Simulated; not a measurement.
**Rb2: energies up the ladder**

Wanted for Rb2: energies up the ladder.

Computed with an electronic-structure code (the levels named in each step, unless a step's input says otherwise).

## (1) The structure to begin with

Bond lengths: Rb1–Rb2 3.785 Å.

Structure file:

```xyz
2

Rb    0.0000    0.0000    0.0000
Rb    0.0000    0.0000    3.7850
```

## (2) A rough first relaxation, PBE-D4/def2-SVP

Input file input.yaml:

```yaml
crystal:
  periodic: [false, false, false]
  atoms:
    - { symbol: Rb, position_ang: [0.0, 0.0, 0.0] }
    - { symbol: Rb, position_ang: [0.0, 0.0, 3.78499] }
basis:
  gaussian: { orbitals: def2-SVP }
hamiltonian:
  xc: pbe
  dispersion: d4
relax:
  f_tol: 0.03
  max_steps: 200
```

Command:

```
$ dft run input.yaml --threads 2 --pin off --max-ram 5120MiB --backend cpu --events-out ev --progress --plain --runs-dir out
```

Further steps of the session: Relaxation, PBE0-D4/def2-TZVPP; Frequencies, PBE0-D4/def2-TZVPP; Single point, PBE-D4/def2-TZVPP; Single point, r2SCAN-D4/def2-TZVPP; Single point, B3LYP-D4/def2-TZVPP; Single point, wB97M-V/def2-TZVPP; Single point, B2PLYP/def2-TZVPP; Single point, LDA/def2-TZVPP; Single point, PBE0-D4/def2-SVP; Single point, PBE-D4/def2-SVP.

Q: Predict the outcome of this session. Wanted: Rb1–Rb2 at PBE0-D4/def2-TZVPP; frequencies at PBE0-D4/def2-TZVPP; energy at PBE-D4/def2-SVP.

The runs gave:

| quantity | value |
| --- | --- |
| Rb1–Rb2 at PBE0-D4/def2-TZVPP | 4.299 Å |
| frequencies at PBE0-D4/def2-TZVPP | 57 cm⁻¹ |
| energy at PBE-D4/def2-SVP | -1311.140 eV |

What this shows: No mode is imaginary, so the geometry is a minimum. A measured frequency of Rb2 is 26.263 cm⁻¹ (“High-resolution spectroscopy of triplet states of Rb2 by femtosecond pump-probe photoionization of doped helium nanodroplets”, 2009, arxiv:0907.2774); the calculated 57 cm⁻¹ misses it by +116.5 %. So large a miss can be the level of theory's own, or it may mean another phase, state or a wrong row. 4 values of this kind are on record (25.972 to 62.819 cm⁻¹); this one was drawn at random among those near their median. The calculated value is harmonic. These totals serve in differences with atoms or fragments at the same level; alone they don't rank the methods. Heavy atoms carry effective core potentials in def2 sets, and spin-orbit coupling is left out.

**Sources of the measured values.**

The adiabatic ionization energy of ⁸⁵Rb₂, from the lowest rovibrational level of X ¹Σg⁺ to that of the Rb₂⁺ ground state, is at most 31348.0 ± 0.6 cm⁻¹ [1]. This upper bound comes from the onset of autoionization in ultracold molecules, formed by photoassociation and excited by single ultraviolet photons from the a ³Σu⁺ state [1]. Zero-point energy, larger in the neutral molecule than in the ion, places the adiabatic value a few cm⁻¹ below the difference between the potential minima.

In solid ⁴He at 1.5 K and 27–36 bar, fluorescence excitation gives absorption maxima from X ¹Σg⁺ at 842 nm (to A ¹Σu), 653 nm (to B ¹Πu) and 445 nm (to (2)¹Σu, (2)¹Πu or both) [3]. Bands starting from the lowest triplet state, a ³Σu⁺, peak at 742 nm (to (1)³Πg), 580 nm (to (2)³Σg, overlapping (2)³Πg) and 524 nm (to (3)³Σg) [3]. A band at 622 nm, which moves strongly with helium pressure, is tentatively assigned to the spin-forbidden transition from a ³Σu⁺ to (3)¹Σg [3]. Photodissociation bands at 649 and 493 nm are tentatively given to the forbidden transitions a ³Σu⁺ → (2)³Σu and X ¹Σg⁺ → (3)¹Σg [3].

On helium nanodroplets at 0.37 K, two-dimensional spectroscopy places the a ³Σu⁺ → (1)³Πg resonance around 13500 cm⁻¹, with resolved spin-orbit components [4]. This nearly coincides with the 742 nm band in solid helium.

Two emission maxima have also been measured. Hot rubidium vapour in 170 bar of argon emits near 435 nm, from (3)¹Πu to X ¹Σg⁺, with a band shape almost independent of the excitation wavelength [2]. In solid helium, an asymmetric band at 1042 nm is assigned to (1)³Πu → X ¹Σg⁺, possibly from a helium exciplex [3].

Sources

[1] "Upper Bound to the Ionization Energy of 85Rb2" (2012, arXiv:1212.6917)
[2] "Verifying thermodynamic equilibrium of molecular manifolds: Kennard-Stepanov spectroscopy of a molecular gas" (2017, arXiv:1703.06650)
[3] "Spectroscopy of Rb$_{2}$ dimers in solid $^{4}$He" (2006, arXiv:physics/0606100)
[4] "Coherent multidimensional spectroscopy of dilute gas-phase nanosystems" (2018, doi:10.1038/s41467-018-07292-w)

“High-resolution spectroscopy of triplet states of Rb2 by femtosecond pump-probe photoionization of doped helium nanodroplets”, 2009, arxiv:0907.2774 reports, for the gas of Rb2: vibrational band 26.263 cm⁻¹.

Timing: 11 timed runs behind this (inputs of 2 atoms) needed 0.58 to 6.5 s of wall time each (median 2 s), on 2 threads of Arm Neoverse V1. Of these: LDA/def2-TZVPP single point, 0.58 s; PBE-D4/def2-SVP single point, 0.75 s; B3LYP-D4/def2-TZVPP single point, 1.4 s; B2PLYP/def2-TZVPP single point, 2 s; PBE0-D4/def2-TZVPP relaxation, 5 s; wB97M-V/def2-TZVPP single point, 6.5 s. The times give a sense of scale, and aren't a controlled comparison. The hosts were shared with other jobs. The program was a development build.
